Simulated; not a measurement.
# SnSb: stress in a strained cell, part 2 of 2

SnSb is deformed so: equal xx and yy strain of +1 %. What stress and forces result, by LAPW, PAW and all-electron datasets made for the crystal?

DFT LDA; a database cell (COD). «Crystal datasets» are all-electron PAW datasets made for this crystal. The steps go on from the part before.

### 5 Datasets made for this crystal

Input file input.yaml:

```yaml
crystal:
  lattice:
    - [0.0, 3.09565, 3.065]
    - [3.09565, 0.0, 3.065]
    - [3.09565, 3.09565, 0.0]
  atoms:
    - { symbol: Sn, position: [0.0, 0.0, 0.0] }
    - { symbol: Sb, position: [0.5, 0.5, 0.5] }
kpoints:
  mp_grid: { grid: [9, 9, 9] }
scf:
  occupations: { method: fermi_dirac, width: 0.03 }
hamiltonian:
  xc: lda
  pseudopotentials: { kind: all_electron, datasets: crystal }
output:
  forces: true
  stress: true
  eigenvalues: true
  efg: { contact_densities: true }
```

On the command line:

```console
dft run input.yaml --threads 1 --pin off --max-ram 3072MiB --backend cpu --events-out ev --progress --plain --runs-dir out
```

Output:

```text
hamiltonian.pseudopotentials.datasets: crystal makes datasets for this crystal and solves the spheres of its atoms anew in each pass: cutoff 240.0 eV, the density's 960.0 eV; for an error of 0.50 meV an atom under PBE, 1.0 meV for the cell; an energy difference from a run of another recipe may be off by several times the error for the cell, under r2SCAN by more, where some 0.1 meV an atom stays at smaller errors; Sn in spheres of 1.376 Å, 14 of its electrons in bands; Sb in spheres of 1.376 Å, 15 of its electrons in bands
Sn, Sb: output.efg is read without spin–orbit coupling, which moves field gradients at and beside such atoms by some per cent and up to a factor of two; PAW files take it under magnetization.noncollinear and magnetization.spin_orbit
Engine: dft
Pseudopotentials: kind: all_electron
Pseudopotential: Sn, paw, valence charge 14, recommended cutoff 240 eV (normal), Koelling and Harmon's equation, gaussian nucleus
Pseudopotential: Sb, paw, valence charge 15, recommended cutoff 240 eV (normal), Koelling and Harmon's equation, gaussian nucleus
Functional definition: SPW92
  exchange = slater_x
  correlation = pw_c
Crystal: 2 atoms, lattice volume = 58.744 Å³
Basis set: ecut = 240 eV, 531 PW (Γ)
Bands: 19, of which v1, the nominal top of the filled ones, is band 15 counted from 1 (14 counted from 0)
Symmetry: 16 space group operations
Space group: I4/mmm (ITA 139), of the structure as read, at distance tolerance 3.9e-5 Å
k-points: 75 of 729
Non-local potential: Sn, projectors of the file, l = 0: 1, l = 1: 1, l = 2: 2
Non-local potential: Sb, projectors of the file, l = 0: 1, l = 1: 1, l = 2: 2
PAW form: soft (Blöchl's): semilocal exchange-correlation on the pseudo side does not see the compensation charge
PAW one-centre angular grid: Sn, 590 points (default); XC on its mesh's 1863 points in the sphere
PAW one-centre angular grid: Sb, 590 points (default); XC on its mesh's 1863 points in the sphere
Initial density: superposition of atomic densities (neutral atoms: chi_scale 0, normalization atom)
Initial wavefunctions: pseudopotential atomic-orbital guess
Functional: x = slater, c = lda
iter 1 solved again at ethr=4.49e-4 eV; its pass at ethr=1.00e-1 eV (dr2=1.30e-1 eV) is discarded
SCF iter   1: F=—  HF=-344164.661641 eV  |F-HF|=—  |Δ(HF+E_count)|=         —  Δρ=1.34e-2  dr2=1.26e-1  ethr=4.49e-4  ⟨swp⟩=4.3  Hψ=7713  notcnv=0
preconditioner: auto → Kerker (q_TF=auto, 2.425 Å⁻¹)  [metal: Δε(μ)=0.017 eV  Ē_g=17.179 eV  σ=0.030 eV  W_gap=0.14  n_scr=14 (ndim 8)  ℏωp=21.1 eV  f_vac=0.000  D(μ)=1.88/eV (n_scr^D=14)]
SCF iter   2: F=—  HF=-344164.622694 eV  |F-HF|=—  |Δ(HF+E_count)|=   3.89e-2  Δρ=8.59e-3  dr2=4.77e-2  ethr=4.34e-4  ⟨swp⟩=2.1  Hψ=2854  notcnv=0  defer=1
iter 3 solved again at ethr=1.33e-5 eV; its pass at ethr=1.65e-4 eV (dr2=3.85e-3 eV) is discarded
SCF iter   3: F=—  HF=-344164.604759 eV  |F-HF|=—  |Δ(HF+E_count)|=   1.79e-2  Δρ=2.30e-3  dr2=3.83e-3  ethr=1.33e-5  ⟨swp⟩=2.0  Hψ=5937  notcnv=0  defer=1
SCF iter   4: F=—  HF=-344164.603873 eV  |F-HF|=—  |Δ(HF+E_count)|=   8.86e-4  Δρ=1.02e-3  dr2=6.71e-4  ethr=1.32e-5  ⟨swp⟩=2.2  Hψ=2557  notcnv=0  defer=1
SCF iter   5: F=—  HF=-344164.603903 eV  |F-HF|=—  |Δ(HF+E_count)|=   3.01e-5  Δρ=3.10e-4  dr2=9.36e-5  ethr=2.31e-6  ⟨swp⟩=2.0  Hψ=3048  notcnv=0  defer=1
SCF iter   6: F=—  HF=-344164.603880 eV  |F-HF|=—  |Δ(HF+E_count)|=   2.28e-5  Δρ=7.18e-5  dr2=4.76e-6  ethr=3.23e-7  ⟨swp⟩=3.0  Hψ=3159  notcnv=0  defer=1
SCF iter   7: F=—  HF=-344164.603880 eV  |F-HF|=—  |Δ(HF+E_count)|=  2.33e-10  Δρ=3.41e-5  dr2=1.22e-6  ethr=1.64e-8  ⟨swp⟩=3.0  Hψ=2917  notcnv=0  defer=1
SCF iter   8: F=-344164.603881 eV  HF=-344164.603881 eV  |F-HF|=4.76e-8  |Δ(HF+E_count)|=   9.48e-8  Δρ=5.21e-6  dr2=3.31e-8  ethr=4.21e-9  ⟨swp⟩=3.0  Hψ=2802  notcnv=0  defer=1
SCF 1 converged in 8 iterations: F = -344164.603881 eV  dr2 = 3.31e-8
  Residual-converged pass: ⟨swp⟩=3.0  Hψ=3547  notcnv=0  max |occ|·‖R‖ = 5.2e-6 eV (tolerance 5.3e-6 eV)  dr2=3.18e-8  dr2_onsite=2.69e-8  max |Δocc| = 1.6e-10
SCF converged after 8 iterations
Free energy (F): -344164.603881 eV
Harris-Foulkes:  -344164.603882 eV  (|F-HF|=4.76e-8)
Internal energy: -344164.598331 eV  (E = F + TS)
E sigma→0 (E₀):  -344164.601106 eV
Entropy (-TS):   -0.005550 eV (-2.775 meV/atom)
Past the cutoff: the bands carry plane waves up to 1.75 times it, of which those up to 1.5 times it add -0.000394 eV an atom, each by itself; the spheres take 0.000912 eV an atom off the energy for waves past 1.75 times it
By the cutoff:   a pressure is off by up to 0.010 GPa (1.2 times the spheres' own share and the shells' term, over an atom's volume, and 0.004 GPa: a bound that held against runs at twice the plane waves)
Past the cutoffs: a stress includes 0.0024 GPa for waves and charges beyond them, in addition to the slope of what the spheres take
In the spheres:  the bands' charges fall short by 1.4e-6 e at most (sound up to 1e-3)
Fermi energy:    12.126538 eV
--- Per-component energies (eV) ---
  The terms above E_closure are by the made datasets' own strengths, without shells solved beside the bands.
--- Forces (eV/Å), atoms counted from 1 ---
  atom   1  Sn    -0.00000000     0.00000000    -0.00000000
  atom   2  Sb     0.00000000     0.00000000    -0.00000000
  max |Σ_I F_I| component: 3.79e-29 eV/Å
--- Stress (GPa, compression-positive) ---
       -3.620352       0.000000       0.000000
        0.000000      -3.620352       0.000000
        0.000000      -0.000000      -2.964475
  P = ⅓ Tr σ = -3.4017 GPa (-34.017 kbar)
--- PAW observables at the nuclei: V_zz in 10²¹ V/m², potentials from the cell's mean, atoms counted from 1 ---
  atom   1  Sn V_zz =    -0.715290   η = 0.0000   by run symmetry: allowed
            electrostatic potential = -8168.967870 V   contact ρ = 1231375.080411 e/Å³
  atom   2  Sb V_zz =    +0.816661   η = 0.0000   by run symmetry: allowed
            electrostatic potential = -8405.668997 V   contact ρ = 1344617.502958 e/Å³
--- Band table (eV; the first three rows and the last of 75) ---
  k-point 0: bands = ["-16.4862", "-16.4796", "-16.4709", "-16.4709", "-16.4666", "-9.1213", "-9.1196", "-9.1085", "-9.1085", "-9.1073", "0.5456", "9.4276", "11.3066", "11.4425", "11.4425", "16.5172", "16.5172"]
  k-point 1: bands = ["-16.4859", "-16.4794", "-16.4707", "-16.4705", "-16.4663", "-9.1227", "-9.1208", "-9.1082", "-9.1077", "-9.1067", "0.6809", "8.5571", "11.3770", "11.4580", "11.9860", "15.9084", "15.9712"]
  k-point 2: bands = ["-16.4852", "-16.4788", "-16.4700", "-16.4696", "-16.4656", "-9.1264", "-9.1241", "-9.1077", "-9.1054", "-9.1047", "1.0819", "7.0709", "11.4810", "11.5297", "12.6369", "14.8329", "14.9254"]
  k-point 74: bands = ["-16.4873", "-16.4770", "-16.4679", "-16.4656", "-16.4655", "-9.1473", "-9.1152", "-9.1116", "-9.0954", "-9.0950", "3.1334", "6.0411", "7.2586", "9.4595", "9.6508", "15.2002", "18.1130"]
```

It took 11 s on 1 thread of Arm Neoverse V2, shared host; peak memory 0.49 GiB.

Read from it: pressure -3.40 GPa; no gap; Vzz Sn1 -0.72 (η = 0.00), Sb2 0.82 (η = 0.00) (10²¹ V/m²).

### 6 Stress and forces compared

Stress (GPa, compression positive):

```
          method     xx     yy     zz    yz    xz    xy
            LAPW  -3.62  -3.62  -2.96  0.00  0.00  0.00
             PAW  -3.64  -3.64  -2.99  0.00  0.00  0.00
crystal datasets  -3.62  -3.62  -2.96  0.00  0.00  0.00
```

| method | pressure (GPa) | Vzz Sn1 (10²¹ V/m²) | Vzz Sb2 (10²¹ V/m²) | SCF cycles, all passes |
| --- | --- | --- | --- | --- |
| LAPW | -3.40 | – | – | 9 |
| PAW | -3.42 | -0.70 | 0.82 | 7 |
| crystal datasets | -3.40 | -0.72 | 0.82 | 8 |

### 7 Summary of results

What follows sums up all 2 parts.

| quantity | value |
| --- | --- |
| pressure | LAPW -3.40, PAW -3.42, crystal datasets -3.40 GPa |
| largest shear or deviatoric stress (LAPW) | 0.44 GPa |

**Reading.** The largest part of the stress beyond the pressure is 0.44 GPa in size, in the zz component; the atoms are carried along and not relaxed. No run of the undeformed cell stands beside it, so the pressure holds what the given cell had before the change. PAW: stress within 0.02 GPa of LAPW. Crystal datasets: stress within 0.01 GPa of LAPW. Spin-orbit coupling is left out, though the cell holds Sb; in elements this heavy it can shift bands and gaps by tenths of an eV.
